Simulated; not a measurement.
# TiAu (Pmma): which magnetic order lies lowest

Which of a few magnetic orders of TiAu (Pmma) is lowest at one geometry?

Program: an electronic-structure code. Level of theory: DFT LDA, scalar-relativistic, plane waves, PAW. These are calculated values, not measurements.

**1. The system as given**

The structure is orthorhombic, space group Pmma (No. 51). Conventional cell: a = 4.586 Å, b = 2.794 Å, c = 4.912 Å, α = 90.00°, β = 90.00°, γ = 90.00°. Around Ti (site symmetry mm2) lie 8 Au at 2.77 to 2.84 Å and 4 Ti at 2.79 to 2.91 Å. Au (site symmetry mm2) has 8 Ti at 2.77 to 2.84 Å and 4 Au at 2.79 to 2.88 Å as nearest neighbours.

As a file:

```
Ti Au
1.0
     4.58577    0.00000    0.00000
     0.00000    2.79366    0.00000
     0.00000    0.00000    4.91232
Ti Au
2 2
Direct
  0.25000 0.00000 0.81730
  0.75000 0.00000 0.18270
  0.25000 0.50000 0.32181
  0.75000 0.50000 0.67819
```

This cell comes from an earlier session at LDA: 15.733 Å³/atom at 0.00 GPa, on a 10×14×8 mesh.

**2. Ferromagnetic, larger cell**

input.yaml

```yaml
crystal:
  lattice:
    - [-4.5857700708, 0.0, 0.0]
    - [0.0, 0.0, -4.9123241921]
    - [0.0, -5.5873269434, 0.0]
  atoms:
    - { symbol: Ti, position: [-0.25, -0.8173023415, 0.0], spin: 1.0 }
    - { symbol: Ti, position: [-0.75, -0.1826976585, 0.0], spin: 1.0 }
    - { symbol: Au, position: [-0.25, -0.3218130339, -0.25] }
    - { symbol: Au, position: [-0.75, -0.6781869661, -0.25] }
    - { symbol: Ti, position: [-0.25, -0.8173023415, 0.5], spin: 1.0 }
    - { symbol: Ti, position: [-0.75, -0.1826976585, 0.5], spin: 1.0 }
    - { symbol: Au, position: [-0.25, -0.3218130339, 0.25] }
    - { symbol: Au, position: [-0.75, -0.6781869661, 0.25] }
basis:
  ecutwfc: 420
  ecutrho_ratio: 4
kpoints:
  mp_grid: { grid: [8, 6, 6] }
hamiltonian:
  xc: lda
scf:
  occupations: { method: gaussian, width: 0.05 }
  lower_state_search: "off"
output:
  forces: true
  stress: true
  eigenvalues: true
  populations: true
magnetization:
  spin_polarized: true
```

The run is started by

```bash
> dft run input.yaml --threads 4 --pin off --max-ram 10240MiB --backend cpu --events-out ev --progress --plain --runs-dir out
```

Output, cut to the lines that bear on the results:

```text
Warning: RAYON_NUM_THREADS=4 ignored (pool sized by the plan → 4); use --threads N
[...]
Pseudopotentials: kind: paw
Pseudopotential: Ti, paw, valence charge 12, recommended cutoff 420 eV (normal), Ti.paw
Pseudopotential: Au, paw, valence charge 19, recommended cutoff 420 eV (normal), Au.paw
Functional definition: SPW92
[...]
Crystal: 8 atoms, lattice volume = 125.865 Å³
Basis set: ecut = 420 eV, 2465 PW (Γ)
Bands: 77, of which v1, the nominal top of the filled ones, is band 62 counted from 1 (61 counted from 0)
Symmetry: 16 space group operations
Space group: Pmma (ITA 51), of the structure as read, at distance tolerance 5.0e-5 Å
Magnetic group: BNS 51.289 (UNI 387), of the structure as read, at distance tolerance 5.0e-5 Å
k-points: 80 of 288
[...]
Starting moments: Σ|m| = 4 μB on 4 of 8 sites
[...]
SCF iter   1: F=—  HF=-61324.485610 eV  |F-HF|=—  |Δ(HF+E_count)|=         —  Δρ=2.98e-1 (↑2.81e-1 ↓2.98e-1)  dr2=8.53e2  dr2_m=4.90e-1  M=1.660 μB ∫|m|=2.894 μB  β_m=0.30  ethr=3.10e-3  ⟨swp⟩=4.2  Hψ=35286  notcnv=0
[...]
spin=Collinear: Kerker preconditioning applied to the charge; magnetization (m = ρ↑ − ρ↓) channel mixes plain (no charge-response kernel on spin).
[...]
spin-set hold released at iteration 6 (site moments contracting): the magnetisation degrees of freedom join the quasi-Newton model from the next iteration; the mixer history was flushed
[...]
SCF converged after 14 iterations
Magnetization: 1.6538 μB (62.8269 up, 61.1731 down)
Absolute magnetization: 1.6657 μB (∫|ρ↑−ρ↓|, with the PAW one-centre terms)
Spin contamination: 0.0128 ħ² per cell (⟨S²⟩ above its minimum at these occupations)
[...]
Free energy (F): -61264.701962 eV
[...]
E sigma→0 (E₀):  -61264.697938 eV
Entropy (-TS):   -0.008049 eV (-1.006 meV/atom)
Fermi energy:    18.938669 eV
[...]
--- Forces (eV/Å), atoms counted from 1 ---
  atom   1  Ti     0.00000000    -0.00000000     0.02320872
  atom   2  Ti     0.00000000    -0.00000000    -0.02320872
  atom   3  Au    -0.00000000     0.00000000     0.01666861
  atom   4  Au     0.00000000     0.00000000    -0.01666861
  atom   5  Ti     0.00000000    -0.00000000     0.02320872
  atom   6  Ti     0.00000000    -0.00000000    -0.02320872
  atom   7  Au     0.00000000     0.00000000     0.01666861
  atom   8  Au     0.00000000     0.00000000    -0.01666861
[...]
--- Stress (GPa, compression-positive) ---
       -0.022969       0.000000       0.000000
        0.000000       0.174617       0.000000
       -0.000000       0.000000       0.119849
  P = ⅓ Tr σ = 0.0905 GPa (0.905 kbar)
--- Band table (eV; the first three rows and the last of 160) ---
[...]
--- Löwdin populations: 8 sites ---
  site symbol       q [e]    m [muB]
     0     Ti     11.9516     0.3966
     1     Ti     11.9516     0.3966
     2     Au     18.6454     0.0113
     3     Au     18.6454     0.0113
     4     Ti     11.9516     0.3966
     5     Ti     11.9516     0.3966
     6     Au     18.6454     0.0113
     7     Au     18.6454     0.0113
  spilling = 0.013001 (of n_electrons = 124.000000)
```

Wall time 49 s (4 threads of Arm Neoverse V1, shared host); peak memory 1.2 GiB.

Result: volume 15.733 Å³/atom, pressure 0.09 GPa, metallic, moments in the atoms' spheres Ti 0.32 μB.

**3. Antiferromagnetic, propagation vector (0, 1/2, 0)**

input.yaml: that of step 2 with these lines changed.

```diff
@@ -10,4 +10,4 @@
     - { symbol: Au, position: [-0.75, -0.6781869661, -0.25] }
-    - { symbol: Ti, position: [-0.25, -0.8173023415, 0.5], spin: 1.0 }
-    - { symbol: Ti, position: [-0.75, -0.1826976585, 0.5], spin: 1.0 }
+    - { symbol: Ti, position: [-0.25, -0.8173023415, 0.5], spin: -1.0 }
+    - { symbol: Ti, position: [-0.75, -0.1826976585, 0.5], spin: -1.0 }
     - { symbol: Au, position: [-0.25, -0.3218130339, 0.25] }
```

The run is started by

```bash
> dft run input.yaml --threads 4 --pin off --max-ram 10240MiB --backend cpu --events-out ev --progress --plain --runs-dir out
```

Output, cut to the lines that bear on the results:

```text
Warning: RAYON_NUM_THREADS=4 ignored (pool sized by the plan → 4); use --threads N
[...]
Pseudopotentials: kind: paw
Pseudopotential: Ti, paw, valence charge 12, recommended cutoff 420 eV (normal), Ti.paw
Pseudopotential: Au, paw, valence charge 19, recommended cutoff 420 eV (normal), Au.paw
Functional definition: SPW92
[...]
Crystal: 8 atoms, lattice volume = 125.865 Å³
Basis set: ecut = 420 eV, 2465 PW (Γ)
Bands: 77, of which v1, the nominal top of the filled ones, is band 62 counted from 1 (61 counted from 0)
Symmetry: 8 space group operations
Space group: Pmma (ITA 51), of the structure as read, at distance tolerance 5.0e-5 Å
Magnetic group: BNS 51.299 (UNI 397), of the structure as read, at distance tolerance 5.0e-5 Å
k-points: 80 of 288
[...]
Starting moments: Σ|m| = 4 μB on 4 of 8 sites
Starting magnetic order: antiferromagnet; a translation exchanges its spin sublattices: spin-degenerate at every k-point
[...]
  atom   2  Ti     0.00000000     0.00000000    -0.02101581
  atom   3  Au     0.00000000     0.00000000     0.02191725
  atom   4  Au     0.00000000     0.00000000    -0.02191725
  atom   5  Ti     0.00000000     0.00000000     0.02101581
  atom   6  Ti     0.00000000     0.00000000    -0.02101581
  atom   7  Au     0.00000000    -0.00000000     0.02191725
  atom   8  Au     0.00000000    -0.00000000    -0.02191725
[...]
--- Stress (GPa, compression-positive) ---
        0.248466       0.000000       0.000000
        0.000000      -0.247845       0.000000
        0.000000       0.000000       0.040871
  P = ⅓ Tr σ = 0.0138 GPa (0.138 kbar)
--- Band table (eV; the first three rows and the last of 160) ---
[...]
--- Löwdin populations: 8 sites ---
  site symbol       q [e]    m [muB]
     0     Ti     11.9522     0.3893
     1     Ti     11.9522     0.3893
     2     Au     18.6459    -0.0000
     3     Au     18.6459    -0.0000
     4     Ti     11.9522    -0.3893
     5     Ti     11.9522    -0.3893
     6     Au     18.6459    -0.0000
     7     Au     18.6459    -0.0000
  spilling = 0.012963 (of n_electrons = 124.000000)
```

Wall time 27 s (4 threads of Arm Neoverse V1, shared host); peak memory 1.1 GiB.

This gives: volume 15.733 Å³/atom, pressure 0.01 GPa, a metal on this mesh, moments in the atoms' spheres Ti 0.31, -0.31 μB.

In this order, neighbours among magnetic atoms: 2 of 4 parallel, 2 of 6 parallel (shell by shell, nearest first).

**4. Antiferromagnetic, propagation vector (0, 1/2, 0)**

input.yaml: that of step 3 with these lines changed.

```diff
@@ -7,3 +7,3 @@
     - { symbol: Ti, position: [-0.25, -0.8173023415, 0.0], spin: 1.0 }
-    - { symbol: Ti, position: [-0.75, -0.1826976585, 0.0], spin: 1.0 }
+    - { symbol: Ti, position: [-0.75, -0.1826976585, 0.0], spin: -1.0 }
     - { symbol: Au, position: [-0.25, -0.3218130339, -0.25] }
@@ -11,3 +11,3 @@
     - { symbol: Ti, position: [-0.25, -0.8173023415, 0.5], spin: -1.0 }
-    - { symbol: Ti, position: [-0.75, -0.1826976585, 0.5], spin: -1.0 }
+    - { symbol: Ti, position: [-0.75, -0.1826976585, 0.5], spin: 1.0 }
     - { symbol: Au, position: [-0.25, -0.3218130339, 0.25] }
```

The run is started by

```bash
> dft run input.yaml --threads 4 --pin off --max-ram 10240MiB --backend cpu --events-out ev --progress --plain --runs-dir out
```

Output, cut to the lines that bear on the results:

```text
Warning: RAYON_NUM_THREADS=4 ignored (pool sized by the plan → 4); use --threads N
[...]
Pseudopotentials: kind: paw
Pseudopotential: Ti, paw, valence charge 12, recommended cutoff 420 eV (normal), Ti.paw
Pseudopotential: Au, paw, valence charge 19, recommended cutoff 420 eV (normal), Au.paw
Functional definition: SPW92
[...]
Crystal: 8 atoms, lattice volume = 125.865 Å³
Basis set: ecut = 420 eV, 2465 PW (Γ)
Bands: 77, of which v1, the nominal top of the filled ones, is band 62 counted from 1 (61 counted from 0)
Symmetry: 8 space group operations
Space group: Pmmn (ITA 59), of the structure as read, at distance tolerance 5.0e-5 Å
Magnetic group: BNS 59.412 (UNI 510), of the structure as read, at distance tolerance 5.0e-5 Å
k-points: 80 of 288
[...]
Starting moments: Σ|m| = 4 μB on 4 of 8 sites
Starting magnetic order: antiferromagnet; a translation exchanges its spin sublattices: spin-degenerate at every k-point
[...]
WARN: the starting moments were not kept: the SCF closed with an absolute magnetisation of 1.8e-5 μB, where they sum to 4 μB in size (4 sites). That is at most 0.1 of that sum. Measured as dr2_m measures the in/out step, that magnetisation stands 3.7e-11 eV from none, at or under the [...]
Fermi energy:    18.928888 eV
[...]
--- Forces (eV/Å), atoms counted from 1 ---
  atom   1  Ti     0.00000000     0.00000000    -0.02861031
  atom   2  Ti     0.00000000     0.00000000     0.02861031
  atom   3  Au    -0.00000000     0.00000000     0.00369394
  atom   4  Au     0.00000000    -0.00000000    -0.00369394
  atom   5  Ti     0.00000000     0.00000000    -0.02861031
  atom   6  Ti     0.00000000     0.00000000     0.02861031
  atom   7  Au    -0.00000000    -0.00000000     0.00369394
  atom   8  Au     0.00000000     0.00000000    -0.00369394
[...]
--- Stress (GPa, compression-positive) ---
        0.404822       0.000000       0.000000
        0.000000      -0.707434       0.000000
        0.000000       0.000000      -0.025123
  P = ⅓ Tr σ = -0.1092 GPa (-1.092 kbar)
--- Band table (eV; the first three rows and the last of 160) ---
[...]
--- Löwdin populations: 8 sites ---
  site symbol       q [e]    m [muB]
     0     Ti     11.9534    -0.0000
     1     Ti     11.9534     0.0000
     2     Au     18.6440     0.0000
     3     Au     18.6440     0.0000
     4     Ti     11.9534     0.0000
     5     Ti     11.9534    -0.0000
     6     Au     18.6440     0.0000
     7     Au     18.6440     0.0000
  spilling = 0.012987 (of n_electrons = 124.000000)
```

It took 29 s on 4 threads of Arm Neoverse V1, shared host; peak memory 1.1 GiB.

This gives: volume 15.733 Å³/atom, pressure -0.11 GPa, a metal on this mesh, no moment left.

In this order, neighbours among magnetic atoms: 0 of 4 parallel, 4 of 6 parallel (shell by shell, nearest first).

**5. Antiferromagnetic, in the cell as typed**

input.yaml

```yaml
crystal:
  lattice:
    - [4.5857700708, 0.0, 0.0]
    - [0.0, 2.7936634717, 0.0]
    - [0.0, 0.0, 4.9123241921]
  atoms:
    - { symbol: Ti, position: [0.25, 0.0, 0.8173023415], spin: 1.0 }
    - { symbol: Ti, position: [0.75, 0.0, 0.1826976585], spin: -1.0 }
    - { symbol: Au, position: [0.25, 0.5, 0.3218130339] }
    - { symbol: Au, position: [0.75, 0.5, 0.6781869661] }
basis:
  ecutwfc: 420
  ecutrho_ratio: 4
kpoints:
  mp_grid: { grid: [10, 14, 8] }
hamiltonian:
  xc: lda
scf:
  occupations: { method: gaussian, width: 0.05 }
  lower_state_search: "off"
output:
  forces: true
  stress: true
  eigenvalues: true
  populations: true
magnetization:
  spin_polarized: true
```

The run is started by

```bash
> dft run input.yaml --threads 4 --pin off --max-ram 10240MiB --backend cpu --events-out ev --progress --plain --runs-dir out
```

Output, cut to the lines that bear on the results:

```text
Warning: RAYON_NUM_THREADS=4 ignored (pool sized by the plan → 4); use --threads N
[...]
Pseudopotentials: kind: paw
Pseudopotential: Ti, paw, valence charge 12, recommended cutoff 420 eV (normal), Ti.paw
Pseudopotential: Au, paw, valence charge 19, recommended cutoff 420 eV (normal), Au.paw
Functional definition: SPW92
[...]
Crystal: 4 atoms, lattice volume = 62.932 Å³
Basis set: ecut = 420 eV, 1227 PW (Γ)
Bands: 39, of which v1, the nominal top of the filled ones, is band 31 counted from 1 (30 counted from 0)
Symmetry: 4 space group operations
Space group: Pmm2 (ITA 25), of the structure as read, at distance tolerance 4.0e-5 Å
Magnetic group: BNS 51.293 (UNI 391), of the structure as read, at distance tolerance 4.0e-5 Å
k-points: 240 of 1120 (time reversal used)
[...]
Starting moments: Σ|m| = 2 μB on 2 of 4 sites
Starting magnetic order: antiferromagnet; an inversion exchanges its spin sublattices: spin-degenerate at every k-point
[...]
WARN: the starting moments were not kept: the SCF closed with an absolute magnetisation of 3.4e-6 μB, where they sum to 2 μB in size (2 sites). That is at most 0.1 of that sum. Measured as dr2_m measures the in/out step, that magnetisation stands 2.9e-12 eV from none, at or under the [...]
Per-site moments (μB) at R_I (Å): [(1.4476280465251367e-6, 1.142816243104242), (1.171742619995526e-6, 1.142816243104242), (8.625392932476369e-8, 1.142816243104242), (7.779648562103035e-8, 1.142816243104242)]
Free energy (F): -30632.347595 eV
[...]
E sigma→0 (E₀):  -30632.343335 eV
Entropy (-TS):   -0.008520 eV (-2.130 meV/atom)
Fermi energy:    18.924024 eV
[...]
--- Forces (eV/Å), atoms counted from 1 ---
  atom   1  Ti     0.00000000     0.00000000    -0.01461838
  atom   2  Ti     0.00000000     0.00000000     0.01461897
  atom   3  Au     0.00000000     0.00000000     0.01035194
  atom   4  Au     0.00000000     0.00000000    -0.01035162
[...]
--- Stress (GPa, compression-positive) ---
        0.213182       0.000000       0.000000
        0.000000      -0.331671       0.000000
        0.000000       0.000000      -0.043883
  P = ⅓ Tr σ = -0.0541 GPa (-0.541 kbar)
--- Band table (eV; the first three rows and the last of 480) ---
[...]
--- Löwdin populations: 4 sites ---
  site symbol       q [e]    m [muB]
     0     Ti     11.9526     0.0000
     1     Ti     11.9526     0.0000
     2     Au     18.6450     0.0000
     3     Au     18.6450     0.0000
  spilling = 0.012979 (of n_electrons = 62.000000)
```

Wall time 74 s (4 threads of Arm Neoverse V1, shared host); peak memory 1 GiB.

This gives: volume 15.733 Å³/atom, pressure -0.05 GPa, a metal on this mesh, no moment left.

In this order, neighbours among magnetic atoms: 2 of 4 parallel, 0 of 6 parallel (shell by shell, nearest first).

**6. Ferromagnetic, larger cell**

input.yaml

```yaml
crystal:
  lattice:
    - [0.0, 2.7936634717, -4.9123241921]
    - [0.0, 2.7936634717, 4.9123241921]
    - [4.5857700708, 0.0, 0.0]
  atoms:
    - { symbol: Ti, position: [-0.4086511708, 0.4086511708, 0.25], spin: 1.0 }
    - { symbol: Ti, position: [-0.0913488292, 0.0913488292, 0.75], spin: 1.0 }
    - { symbol: Au, position: [0.0890934831, 0.4109065169, 0.25] }
    - { symbol: Au, position: [-0.0890934831, 0.5890934831, 0.75] }
    - { symbol: Ti, position: [0.0913488292, 0.9086511708, 0.25], spin: 1.0 }
    - { symbol: Ti, position: [0.4086511708, 0.5913488292, 0.75], spin: 1.0 }
    - { symbol: Au, position: [0.5890934831, 0.9109065169, 0.25] }
    - { symbol: Au, position: [0.4109065169, 1.0890934831, 0.75] }
basis:
  ecutwfc: 420
  ecutrho_ratio: 4
kpoints:
  mp_grid: { grid: [6, 6, 8] }
hamiltonian:
  xc: lda
scf:
  occupations: { method: gaussian, width: 0.05 }
  lower_state_search: "off"
output:
  forces: true
  stress: true
  eigenvalues: true
  populations: true
magnetization:
  spin_polarized: true
```

The run is started by

```bash
> dft run input.yaml --threads 4 --pin off --max-ram 10240MiB --backend cpu --events-out ev --progress --plain --runs-dir out
```

Output, cut to the lines that bear on the results:

```text
Warning: RAYON_NUM_THREADS=4 ignored (pool sized by the plan → 4); use --threads N
[...]
Pseudopotentials: kind: paw
Pseudopotential: Ti, paw, valence charge 12, recommended cutoff 420 eV (normal), Ti.paw
Pseudopotential: Au, paw, valence charge 19, recommended cutoff 420 eV (normal), Au.paw
Functional definition: SPW92
[...]
Crystal: 8 atoms, lattice volume = 125.865 Å³
Basis set: ecut = 420 eV, 2443 PW (Γ)
Bands: 77, of which v1, the nominal top of the filled ones, is band 62 counted from 1 (61 counted from 0)
Symmetry: 16 space group operations
Space group: Pmma (ITA 51), of the structure as read, at distance tolerance 5.0e-5 Å
Magnetic group: BNS 51.289 (UNI 387), of the structure as read, at distance tolerance 5.0e-5 Å
k-points: 65 of 288
[...]
Starting moments: Σ|m| = 4 μB on 4 of 8 sites
[...]
  atom   2  Ti     0.00000000    -0.00000000    -0.02667733
  atom   3  Au    -0.00000000     0.00000000     0.01144261
  atom   4  Au    -0.00000000     0.00000000    -0.01144261
  atom   5  Ti    -0.00000000    -0.00000000     0.02667733
  atom   6  Ti     0.00000000     0.00000000    -0.02667733
  atom   7  Au    -0.00000000     0.00000000     0.01144261
  atom   8  Au    -0.00000000     0.00000000    -0.01144261
[...]
--- Stress (GPa, compression-positive) ---
       -0.091236       0.000000       0.000000
        0.000000       0.538366      -0.000000
        0.000000       0.000000       0.061870
  P = ⅓ Tr σ = 0.1697 GPa (1.697 kbar)
--- Band table (eV; the first three rows and the last of 130) ---
[...]
--- Löwdin populations: 8 sites ---
  site symbol       q [e]    m [muB]
     0     Ti     11.9504     0.4292
     1     Ti     11.9504     0.4292
     2     Au     18.6462     0.0143
     3     Au     18.6462     0.0143
     4     Ti     11.9504     0.4292
     5     Ti     11.9504     0.4292
     6     Au     18.6462     0.0143
     7     Au     18.6462     0.0143
  spilling = 0.013014 (of n_electrons = 124.000000)
```

It took 41 s on 4 threads of Arm Neoverse V1, shared host; peak memory 1.1 GiB.

Result: volume 15.733 Å³/atom, pressure 0.17 GPa, a metal on this mesh, moments in the atoms' spheres Ti 0.35 μB.

**7. Antiferromagnetic, propagation vector (0, 1/2, 1/2)**

input.yaml: that of step 6 with these lines changed.

```diff
@@ -10,4 +10,4 @@
     - { symbol: Au, position: [-0.0890934831, 0.5890934831, 0.75] }
-    - { symbol: Ti, position: [0.0913488292, 0.9086511708, 0.25], spin: 1.0 }
-    - { symbol: Ti, position: [0.4086511708, 0.5913488292, 0.75], spin: 1.0 }
+    - { symbol: Ti, position: [0.0913488292, 0.9086511708, 0.25], spin: -1.0 }
+    - { symbol: Ti, position: [0.4086511708, 0.5913488292, 0.75], spin: -1.0 }
     - { symbol: Au, position: [0.5890934831, 0.9109065169, 0.25] }
```

The run is started by

```bash
> dft run input.yaml --threads 4 --pin off --max-ram 10240MiB --backend cpu --events-out ev --progress --plain --runs-dir out
```

Output, cut to the lines that bear on the results:

```text
Warning: RAYON_NUM_THREADS=4 ignored (pool sized by the plan → 4); use --threads N
[...]
Pseudopotentials: kind: paw
Pseudopotential: Ti, paw, valence charge 12, recommended cutoff 420 eV (normal), Ti.paw
Pseudopotential: Au, paw, valence charge 19, recommended cutoff 420 eV (normal), Au.paw
Functional definition: SPW92
[...]
Crystal: 8 atoms, lattice volume = 125.865 Å³
Basis set: ecut = 420 eV, 2443 PW (Γ)
Bands: 77, of which v1, the nominal top of the filled ones, is band 62 counted from 1 (61 counted from 0)
Symmetry: 8 space group operations
Space group: Cmcm (ITA 63), of the structure as read, at distance tolerance 5.0e-5 Å
Magnetic group: BNS 63.467 (UNI 565), of the structure as read, at distance tolerance 5.0e-5 Å
k-points: 65 of 288
[...]
Starting moments: Σ|m| = 4 μB on 4 of 8 sites
Starting magnetic order: antiferromagnet; a translation exchanges its spin sublattices: spin-degenerate at every k-point
[...]
WARN: the starting moments were not kept: the SCF closed with an absolute magnetisation of 1.6e-5 μB, where they sum to 4 μB in size (4 sites). That is at most 0.1 of that sum. Measured as dr2_m measures the in/out step, that magnetisation stands 3.2e-11 eV from none, at or under the [...]
Fermi energy:    18.925478 eV
[...]
--- Forces (eV/Å), atoms counted from 1 ---
  atom   1  Ti     0.00000000     0.00000000    -0.02006559
  atom   2  Ti     0.00000000     0.00000000     0.02006559
  atom   3  Au     0.00000000    -0.00000000     0.00155423
  atom   4  Au     0.00000000    -0.00000000    -0.00155423
  atom   5  Ti     0.00000000     0.00000000    -0.02006559
  atom   6  Ti     0.00000000     0.00000000     0.02006559
  atom   7  Au     0.00000000     0.00000000     0.00155423
  atom   8  Au     0.00000000     0.00000000    -0.00155423
[...]
--- Stress (GPa, compression-positive) ---
        0.349925       0.000000       0.000000
        0.000000      -0.518416       0.000000
        0.000000       0.000000      -0.121219
  P = ⅓ Tr σ = -0.0966 GPa (-0.966 kbar)
--- Band table (eV; the first three rows and the last of 130) ---
[...]
--- Löwdin populations: 8 sites ---
  site symbol       q [e]    m [muB]
     0     Ti     11.9520    -0.0000
     1     Ti     11.9520    -0.0000
     2     Au     18.6431     0.0000
     3     Au     18.6431     0.0000
     4     Ti     11.9520     0.0000
     5     Ti     11.9520     0.0000
     6     Au     18.6431     0.0000
     7     Au     18.6431     0.0000
  spilling = 0.013062 (of n_electrons = 124.000000)
```

It took 25 s on 4 threads of Arm Neoverse V1, shared host; peak memory 1 GiB.

In short: volume 15.733 Å³/atom, pressure -0.10 GPa, metallic, no moment left.

In this order, neighbours among magnetic atoms: 0 of 4 parallel, 6 of 6 parallel (shell by shell, nearest first).

(Part 1 of 2 ends here.)
